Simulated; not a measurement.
**CH4AlIn: a spread of methods and bases**

How do the results and run time of CH4AlIn respond when the settings are drawn wide?

Method: the settings change from run to run; program: unnamed code, Gaussian basis.

### Step 1. The molecule

An earlier PBE0-D4 in a triple-zeta def2 set relaxation fixed the geometry. In takes a core potential in def2 sets; no spin-orbit term is included.

SMILES `[CH2]1[AlH][InH]1`, 7 atoms, charge 0, spin multiplicity 1.

Atoms are counted from 1 here; the program's logs count them from 0.

Bond lengths: C1–Al2 1.874 Å, C1–In3 2.440 Å, C1–H4 1.102 Å, C1–H5 1.092 Å, Al2–In3 2.543 Å, Al2–H6 1.584 Å, In3–H7 1.731 Å. Angles: Al2–C1–In3 70.8°, Al2–C1–H4 120.2°, Al2–C1–H5 127.0°, In3–C1–H4 79.7°, In3–C1–H5 142.8°, H4–C1–H5 107.9°, C1–Al2–In3 65.0°, C1–Al2–H6 138.7°, In3–Al2–H6 138.8°, C1–In3–Al2 44.1°, C1–In3–H7 117.5°, Al2–In3–H7 161.6°.

### Step 2. PBE0-DH/x2c-TZVPPall

This run has unrestricted orbitals, high accuracy.

The input, in.yaml:

```yaml
crystal:
  periodic: [false, false, false]
  atoms:
    - {symbol: C, position_ang: [-0.613015, 0.132395, -0.657388]}
    - {symbol: Al, position_ang: [-0.455152, 0.915124, 1.037937]}
    - {symbol: In, position_ang: [1.229336, -0.924358, 0.544100]}
    - {symbol: H, position_ang: [-0.896869, -0.927592, -0.754821]}
    - {symbol: H, position_ang: [-0.866209, 0.635268, -1.593011]}
    - {symbol: H, position_ang: [-0.487615, 2.358350, 1.689006]}
    - {symbol: H, position_ang: [2.089523, -2.189186, -0.265833]}
basis:
  gaussian: {orbitals: x2c-TZVPPall}
magnetization: {spin_polarized: true, initial_magnetization: 0}
hamiltonian: {xc: {name: PBE0-DH}}
accuracy: high
```

Run with:

```bash
$ dft run in.yaml --threads 2 --pin off --events-out ev --progress --plain --max-ram 4352MiB
```

The program printed:

```text
Functional definition: PBE0-DH
  name "PBE0-DH"
  cite "Brémond & Adamo, J. Chem. Phys. 135, 024106 (2011) doi:10.1063/1.3604569"
  cite "Perdew, Burke & Ernzerhof, Phys. Rev. Lett. 77, 3865 (1996) doi:10.1103/PhysRevLett.77.3865"
  parameter a = 1/2
  parameter c = 1/8
  exchange = (1 - a)*pbe_x + a*exact_x
  correlation = (1 - c)*pbe_c + c*(mp2_os + mp2_ss)
3300 factors; integrals over basis functions are off by at most 6.2e-9 eV
mean field evaluation 1: about -167711.5270 eV, gradient 3.9e1 eV
mean field evaluation 2: about -167711.5990 eV, gradient 3.9e1 eV
mean field evaluation 4: about -167719.4670 eV, gradient 6.2e0 eV
mean field evaluation 8: about -167719.7269 eV, gradient 5.7e-1 eV
mean field evaluation 16: about -167719.7292 eV, gradient 7.6e-4 eV
mean field evaluation 32: about -167719.5529 eV, gradient 1.2e0 eV
mean field -167719.72918642 eV, -6163.5863630855 hartree, gradient 7.1e-8 eV, S^2 0.000000; 4 other end points of the search recorded, 0 dependent functions left out
24 core orbitals not correlated: weight in the atoms' cores, before any rotation towards them, 1.000 or more for the frozen orbitals, at most 0.000 for the correlated occupied ones
reference -167719.72918836 eV, -6163.5863631568 hartree; 12, 12 occupied and 153, 153 virtual orbitals, 3300 factors
second order -19.01861074 eV of doubles, -0.00000000 eV of singles
Total energy: -167722.10651471 eV, -6163.6737282885 hartree
Relativity: scalar
```

Run time: 61 s. Hardware: 2 threads of Arm Neoverse V1, shared host; peak memory 1.3 GiB.

⟨S²⟩ 0.000.

### Step 3. B97M-V/def2-mTZVPP

in.yaml: that of step 2 with these lines changed.

```diff
@@ -11,5 +11,3 @@
 basis:
-  gaussian: {orbitals: x2c-TZVPPall}
-magnetization: {spin_polarized: true, initial_magnetization: 0}
-hamiltonian: {xc: {name: PBE0-DH}}
-accuracy: high
+  gaussian: {orbitals: def2-mTZVPP}
+hamiltonian: {xc: {name: B97M-V}}
```

Same command.

The program printed, cut to the lines that bear on the results:

```text
Functional definition: B97M-V
  name "B97M-V"
  cite "Mardirossian & Head-Gordon, J. Chem. Phys. 142, 074111 (2015) doi:10.1063/1.4907719"
  cite "Becke, J. Chem. Phys. 107, 8554 (1997) doi:10.1063/1.475007"
  cite "Vydrov & Van Voorhis, J. Chem. Phys. 133, 244103 (2010) doi:10.1063/1.3521275"
  # Of w^i u^j: cxij and so on, Table III.
[...]
  gx(w, u) = cx00 + cx01*u + cx02*u^2 + (cx10 + cx11*u)*w
  gss(w, u) = css00 + css02*u^2 + css10*w + (css32*w^3 + css42*w^4)*u^2
  gos(w, u) = cos00 + cos01*u + cos03*u^3 + cos10*w + cos32*w^3*u^2
[...]
      + integral(e_c_pw_mod_opposite_spin*gos(b97_w_opposite, b97_u_opposite)) + vv10(b, c)
1011 factors; their error is unknown
[...]
mean field -12870.10008053 eV, -472.9674542923 hartree, gradient 3.0e-5 eV, S^2 0.000000; 0 other end points of the search recorded, 0 dependent functions left out
reference -12870.10016344 eV, -472.9674573394 hartree; 22, 22 occupied and 75, 75 virtual orbitals, 1011 factors
Total energy: -12870.10016344 eV, -472.9674573394 hartree
```

Run time: 6.5 s. Hardware: 2 threads of Arm Neoverse V1, shared host.

### Step 4. r2SCAN0/def2-TZVP

Options: charge -1, multiplicity 2, atoms shaken by 0.08 Å, high accuracy.

The input, in.yaml:

```yaml
crystal:
  periodic: [false, false, false]
  atoms:
    - {symbol: C, position_ang: [-0.687190, 0.090923, -0.661786]}
    - {symbol: Al, position_ang: [-0.375624, 0.766377, 1.073437]}
    - {symbol: In, position_ang: [1.295573, -0.899599, 0.570142]}
    - {symbol: H, position_ang: [-0.940777, -0.872939, -0.684484]}
    - {symbol: H, position_ang: [-0.860608, 0.701190, -1.571512]}
    - {symbol: H, position_ang: [-0.515088, 2.316140, 1.575099]}
    - {symbol: H, position_ang: [2.163307, -2.052518, -0.322515]}
basis:
  gaussian: {orbitals: def2-TZVP}
total_charge: -1
magnetization: {spin_polarized: true, initial_magnetization: 1}
hamiltonian: {xc: {name: r2SCAN0}}
accuracy: high
output: {forces: true}
```

Launched as before.

The program printed, cut to the lines that bear on the results:

```text
Functional definition: r2SCAN0
  name "r2SCAN0"
  cite "Bursch, Neugebauer, Ehlert & Grimme, J. Chem. Phys. 156, 134105 (2022) doi:10.1063/5.0086040"
  cite "Furness, Kaplan, Ning, Perdew & Sun, J. Phys. Chem. Lett. 11, 8208 (2020) doi:10.1021/acs.jpclett.0c02405"
  cite "Furness, Kaplan, Ning, Perdew & Sun, J. Phys. Chem. Lett. 11, 9248 (2020) doi:10.1021/acs.jpclett.0c03077"
  parent r2scan
[...]
2683 factors; integrals over basis functions are off by at most 3.7e-9 eV
[...]
mean field -12871.57476056 eV, -473.0216477839 hartree, gradient 7.8e-8 eV, S^2 0.760654; 4 other end points of the search recorded, 0 dependent functions left out
[...]
reference -12871.57477044 eV, -473.0216481468 hartree; 23, 22 occupied and 119, 120 virtual orbitals, 2683 factors
Total energy: -12871.57477044 eV, -473.0216481468 hartree
Atom 0 at    -0.687190     0.090923    -0.661786 Å, force     1.009099     4.209371     0.185766 eV/Å
Atom 1 at    -0.375624     0.766377     1.073437 Å, force    -0.761908     0.799606     0.180183 eV/Å
Atom 2 at     1.295573    -0.899599     0.570142 Å, force     0.721974     0.239397    -0.018337 eV/Å
Atom 3 at    -0.940777    -0.872939    -0.684484 Å, force    -1.446161    -3.719709    -0.661973 eV/Å
Atom 4 at    -0.860608     0.701190    -1.571512 Å, force     0.225590    -0.695761     0.390106 eV/Å
Atom 5 at    -0.515088     2.316140     1.575099 Å, force     0.126695    -0.337098     0.068486 eV/Å
Atom 6 at     2.163307    -2.052518    -0.322515 Å, force     0.124711    -0.495805    -0.144232 eV/Å
Dipole moment:     0.255965    -0.365979     0.006686 e Å
```

Wall time 59 s (2 threads of Arm Neoverse V1, shared host); peak memory 0.97 GiB.

Largest force 4.333 eV/Å, ⟨S²⟩ 0.761.

### Step 5. B3LYP/def2-TZVPP

This run has atoms shaken by 0.08 Å, D4 dispersion.

The input, in.yaml:

```yaml
crystal:
  periodic: [false, false, false]
  atoms:
    - {symbol: C, position_ang: [-0.644279, 0.111618, -0.805309]}
    - {symbol: Al, position_ang: [-0.445575, 0.865181, 0.980560]}
    - {symbol: In, position_ang: [1.175559, -0.900318, 0.614213]}
    - {symbol: H, position_ang: [-0.826343, -0.925329, -0.734277]}
    - {symbol: H, position_ang: [-0.906781, 0.639527, -1.508973]}
    - {symbol: H, position_ang: [-0.478365, 2.506201, 1.745108]}
    - {symbol: H, position_ang: [2.191706, -2.153951, -0.250863]}
basis:
  gaussian: {orbitals: def2-TZVPP}
hamiltonian: {xc: {name: B3LYP}, dispersion: d4}
output: {forces: true}
```

Same command.

The program printed, cut to the lines that bear on the results:

```text
Functional definition: B3LYP
  name "B3LYP"
  cite "Stephens, Devlin, Chabalowski & Frisch, J. Phys. Chem. 98, 11623 (1994) doi:10.1021/j100096a001"
  cite "Becke, Phys. Rev. A 38, 3098 (1988) doi:10.1103/PhysRevA.38.3098"
  cite "Lee, Yang & Parr, Phys. Rev. B 37, 785 (1988) doi:10.1103/PhysRevB.37.785"
  cite "Vosko, Wilk & Nusair, Can. J. Phys. 58, 1200 (1980) doi:10.1139/p80-159"
[...]
1174 factors; their error is unknown
[...]
mean field -12873.07563070 eV, -473.0768037443 hartree, gradient 5.7e-5 eV, S^2 0.000000; 0 other end points of the search recorded, 0 dependent functions left out
[...]
reference -12873.07591088 eV, -473.0768140406 hartree; 22, 22 occupied and 157, 157 virtual orbitals, 1174 factors
Total energy: -12873.29409339 eV, -473.0848320999 hartree
Atom 0 at    -0.644279     0.111618    -0.805309 Å, force     3.281276    -3.148284     9.410058 eV/Å
Atom 1 at    -0.445575     0.865181     0.980560 Å, force    -1.048923     2.276016     0.017330 eV/Å
Atom 2 at     1.175559    -0.900318     0.614213 Å, force     1.540389    -1.373509    -0.689580 eV/Å
Atom 3 at    -0.826343    -0.925329    -0.734277 Å, force    -0.591844    -1.255836    -0.769503 eV/Å
Atom 4 at    -0.906781     0.639527    -1.508973 Å, force    -2.750047     4.742799    -7.644117 eV/Å
Atom 5 at    -0.478365     2.506201     1.745108 Å, force     0.066807    -1.754197    -0.795891 eV/Å
Atom 6 at     2.191706    -2.153951    -0.250863 Å, force    -0.497658     0.513011     0.471704 eV/Å
Dipole moment:     0.091715    -0.128800     0.191140 e Å
```

Wall time 4.5 s (2 threads of Arm Neoverse V1, shared host); peak memory 0.4 GiB.

Largest force 10.451 eV/Å, dipole 1.19 D.

### Step 6. BLYP/def2-SVPD

The input, in.yaml:

```yaml
crystal:
  periodic: [false, false, false]
  atoms:
    - {symbol: C, position_ang: [-0.613015, 0.132395, -0.657388]}
    - {symbol: Al, position_ang: [-0.455152, 0.915124, 1.037937]}
    - {symbol: In, position_ang: [1.229336, -0.924358, 0.544100]}
    - {symbol: H, position_ang: [-0.896869, -0.927592, -0.754821]}
    - {symbol: H, position_ang: [-0.866209, 0.635268, -1.593011]}
    - {symbol: H, position_ang: [-0.487615, 2.358350, 1.689006]}
    - {symbol: H, position_ang: [2.089523, -2.189186, -0.265833]}
basis:
  gaussian: {orbitals: def2-SVPD}
hamiltonian: {xc: {name: BLYP}}
output: {forces: true}
```

The command is unchanged.

The program printed, cut to the lines that bear on the results:

```text
Functional definition: BLYP
  name "BLYP"
  cite "Becke, Phys. Rev. A 38, 3098 (1988) doi:10.1103/PhysRevA.38.3098"
  cite "Lee, Yang & Parr, Phys. Rev. B 37, 785 (1988) doi:10.1103/PhysRevB.37.785"
[...]
1007 factors; their error is unknown
[...]
mean field -12866.23368959 eV, -472.8253670458 hartree, gradient 5.6e-5 eV, S^2 0.000000; 0 other end points of the search recorded, 0 dependent functions left out
[...]
reference -12866.23406330 eV, -472.8253807797 hartree; 22, 22 occupied and 86, 86 virtual orbitals, 1007 factors
Total energy: -12866.23406330 eV, -472.8253807797 hartree
Atom 0 at    -0.613015     0.132395    -0.657388 Å, force    -0.132327     0.155783    -0.136999 eV/Å
Atom 1 at    -0.455152     0.915124     1.037937 Å, force    -0.209698     0.323337     0.433184 eV/Å
Atom 2 at     1.229336    -0.924358     0.544100 Å, force     0.405462    -0.136960     0.407404 eV/Å
Atom 3 at    -0.896869    -0.927592    -0.754821 Å, force    -0.108166    -0.402046    -0.092142 eV/Å
Atom 4 at    -0.866209     0.635268    -1.593011 Å, force    -0.146365     0.234401    -0.436858 eV/Å
Atom 5 at    -0.487615     2.358350     1.689006 Å, force     0.029258     0.094679     0.028228 eV/Å
Atom 6 at     2.089523    -2.189186    -0.265833 Å, force     0.161836    -0.269194    -0.202818 eV/Å
Dipole moment:     0.057439    -0.019639     0.106118 e Å
```

Wall time 2.1 s (2 threads of Arm Neoverse V1, shared host).

Largest force 0.591 eV/Å, dipole 0.59 D.

### Step 7. B97/def2-SVPD

Set apart from the defaults: high accuracy.

in.yaml: that of step 6 with these lines changed.

```diff
@@ -12,3 +12,4 @@
   gaussian: {orbitals: def2-SVPD}
-hamiltonian: {xc: {name: BLYP}}
+hamiltonian: {xc: {name: B97}}
+accuracy: high
 output: {forces: true}
```

The command is unchanged.

The program printed, cut to the lines that bear on the results:

```text
Functional definition: B97
  name "B97"
  cite "Becke, J. Chem. Phys. 107, 8554 (1997) doi:10.1063/1.475007"
[...]
      + integral(e_c_pw_opposite_spin*poly(b97_u_opposite, cos0, cos1, cos2))
2282 factors; integrals over basis functions are off by at most 3.5e-9 eV
[...]
mean field -12867.52056390 eV, -472.8726588046 hartree, gradient 7.6e-8 eV, S^2 0.000000; 0 other end points of the search recorded, 0 dependent functions left out
[...]
reference -12867.52056682 eV, -472.8726589121 hartree; 22, 22 occupied and 86, 86 virtual orbitals, 2282 factors
Total energy: -12867.52056682 eV, -472.8726589121 hartree
Atom 0 at    -0.613015     0.132395    -0.657388 Å, force    -0.046331     0.090904    -0.042812 eV/Å
Atom 1 at    -0.455152     0.915124     1.037937 Å, force    -0.091028     0.240544     0.281928 eV/Å
Atom 2 at     1.229336    -0.924358     0.544100 Å, force     0.233550    -0.109906     0.190623 eV/Å
Atom 3 at    -0.896869    -0.927592    -0.754821 Å, force    -0.090385    -0.291028    -0.058864 eV/Å
Atom 4 at    -0.866209     0.635268    -1.593011 Å, force    -0.086966     0.157788    -0.305055 eV/Å
Atom 5 at    -0.487615     2.358350     1.689006 Å, force     0.005679     0.026418     0.020344 eV/Å
Atom 6 at     2.089523    -2.189186    -0.265833 Å, force     0.075481    -0.114720    -0.086163 eV/Å
Dipole moment:     0.081039    -0.038295     0.114148 e Å
```

It took 23 s on 2 threads of Arm Neoverse V1, shared host; peak memory 0.65 GiB.

Largest force 0.382 eV/Å, dipole 0.70 D.

### Step 8. revPBE0/def2-SVPD

This run has density fitting with def2-universal-jkfit, the search for lower states set to light.

in.yaml: that of step 7 with these lines changed.

```diff
@@ -11,5 +11,5 @@
 basis:
-  gaussian: {orbitals: def2-SVPD}
-hamiltonian: {xc: {name: B97}}
-accuracy: high
+  gaussian: {orbitals: def2-SVPD, fitting: {mean_field: def2-universal-jkfit}}
+hamiltonian: {xc: {name: revPBE0}}
+scf: {lower_state_search: light}
 output: {forces: true}
```

The command is unchanged.

The program printed, cut to the lines that bear on the results:

```text
Functional definition: revPBE0
  name "revPBE0"
  cite "Zhang & Yang, Phys. Rev. Lett. 80, 890 (1998) doi:10.1103/PhysRevLett.80.890"
  cite "Adamo & Barone, J. Chem. Phys. 110, 6158 (1999) doi:10.1063/1.478522"
  cite "Perdew, Burke & Ernzerhof, Phys. Rev. Lett. 77, 3865 (1996) doi:10.1103/PhysRevLett.77.3865"
[...]
493 factors; integrals over basis functions are off by at most 3.7e-1 eV
[...]
mean field -12867.32155372 eV, -472.8653453153 hartree, gradient 4.5e-5 eV, S^2 0.000000; 0 other end points of the search recorded, 0 dependent functions left out
[...]
reference -12867.32160416 eV, -472.8653471689 hartree; 22, 22 occupied and 86, 86 virtual orbitals, 493 factors
Total energy: -12867.32160416 eV, -472.8653471689 hartree
Atom 0 at    -0.613015     0.132395    -0.657388 Å, force    -0.007418     0.059337    -0.031658 eV/Å
Atom 1 at    -0.455152     0.915124     1.037937 Å, force    -0.040246     0.180904     0.252361 eV/Å
Atom 2 at     1.229336    -0.924358     0.544100 Å, force     0.155880    -0.084453     0.118191 eV/Å
Atom 3 at    -0.896869    -0.927592    -0.754821 Å, force    -0.087782    -0.265017    -0.045109 eV/Å
Atom 4 at    -0.866209     0.635268    -1.593011 Å, force    -0.070175     0.137405    -0.274935 eV/Å
Atom 5 at    -0.487615     2.358350     1.689006 Å, force    -0.008670     0.050689     0.036193 eV/Å
Atom 6 at     2.089523    -2.189186    -0.265833 Å, force     0.058410    -0.078864    -0.055043 eV/Å
Dipole moment:     0.088850    -0.049010     0.111292 e Å
```

Wall time 1.9 s (2 threads of Arm Neoverse V1, shared host).

Largest force 0.315 eV/Å, dipole 0.72 D.

### Step 9. The runs in one table

```
               level  charge  multiplicity  geometry  functions  energy (eV)   time
PBE0-DH/x2c-TZVPPall       0             1   relaxed        189  -167722.107   61 s
  B97M-V/def2-mTZVPP       0             1   relaxed         97   -12870.100  6.5 s
   r2SCAN0/def2-TZVP      -1             2    shaken        142   -12871.575   59 s
    B3LYP/def2-TZVPP       0             1    shaken        179   -12873.294  4.5 s
      BLYP/def2-SVPD       0             1   relaxed        108   -12866.234  2.1 s
       B97/def2-SVPD       0             1   relaxed        108   -12867.521   23 s
   revPBE0/def2-SVPD       0             1   relaxed        108   -12867.322  1.9 s
```

### Step 10. Summary of results

```
                                         quantity                       value
                                             runs                           7
                                         quickest    revPBE0/def2-SVPD, 1.9 s
                                          slowest  PBE0-DH/x2c-TZVPPall, 61 s
spread of total energies, same state and geometry                 154855.9 eV
                  dipole, same state and geometry              0.59 to 0.72 D
```

**Reading.** PBE0-DH/x2c-TZVPPall took 33 times as long as revPBE0/def2-SVPD. The jobs differ in tasks and options as well as level. The totals spread over 154856 eV; they can't be compared across methods or bases. Some of these runs are scalar-relativistic and others not, which shifts the totals of all-electron atoms past neon by eV; core potentials, where a basis has them, take the core out of the total altogether. At the PBE0-D4/def2-TZVP geometry and in the same state, runs without warnings or point charges leave forces up to 0.59 eV/Å (BLYP/def2-SVPD), against 10.5 eV/Å where the atoms were moved. At that geometry and state the dipole changes by 23 % between the lowest and highest value.
